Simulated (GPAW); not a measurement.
Input of a GPAW 26.7.0 run:

run.py

```python
from ase import Atoms
from ase.filters import FrechetCellFilter
from ase.io import write
from ase.optimize import BFGS
from ase.units import GPa
from gpaw import GPAW, PW, setup_paths

setup_paths.insert(0, '.')

atoms = Atoms(['Au', 'Au', 'Nb'],
              cell=[[4.61, 0.0, 0.0],
                    [-2.305, 3.9923771114, 0.0],
                    [0.0, 0.0, 2.72]],
              scaled_positions=[[0.6666666667, 0.3333333333, 0.5],
                                [0.3333333333, 0.6666666667, 0.5],
                                [0.0, 0.0, 0.0]],
              pbc=True)

calc = GPAW(mode=PW(600),
            xc='PBEsol',
            kpts={'size': (5, 5, 7), 'gamma': True},
            occupations={'name': 'fermi-dirac', 'width': 0.05},
            nbands=34,
            convergence={'density': 1e-05, 'forces': 0.0001},
            maxiter=150,
            txt='gpaw.txt')
atoms.calc = calc
opt = BFGS(FrechetCellFilter(atoms, scalar_pressure=20 * GPa), trajectory='relax.traj', logfile='-')
done = opt.run(fmax=0.02, steps=60)
calc.write('gs.gpw')
write('result.traj', atoms)
print('Converged:', done)
print('Cell:', atoms.cell.cellpar().round(4))
print('Volume:', round(atoms.get_volume(), 4))
print(atoms.get_scaled_positions().round(5))
```

Potentials or basis: PAW data sets generated in the run's folder for this functional, pw.

Launch:

```console
$ gpaw-setup -f PBEsol Au Nb
$ OMP_NUM_THREADS=1 python run.py
```

(1) What does it give for the relaxed volume?

(2) What does it give for the band gap on the k mesh?

(3) Predict the space group after relaxing (to 0.05 Å).

Results:

(1) 15.67 Å³/atom.

(2) none (metal or under the smearing width).

(3) P6/mmm (No. 191).

Caveat: with these Cu and Au data sets, volumes or pressures lay over 1.5 % or 2 GPa off other programs in two to four cells of ten; the real-space grid changes only in steps as the cell moves.

The PBEsol cell relaxation behind this (3 atoms in its input) needed 74 s of wall time on one thread of Arm Neoverse V2. The host was shared, so the time is rough.
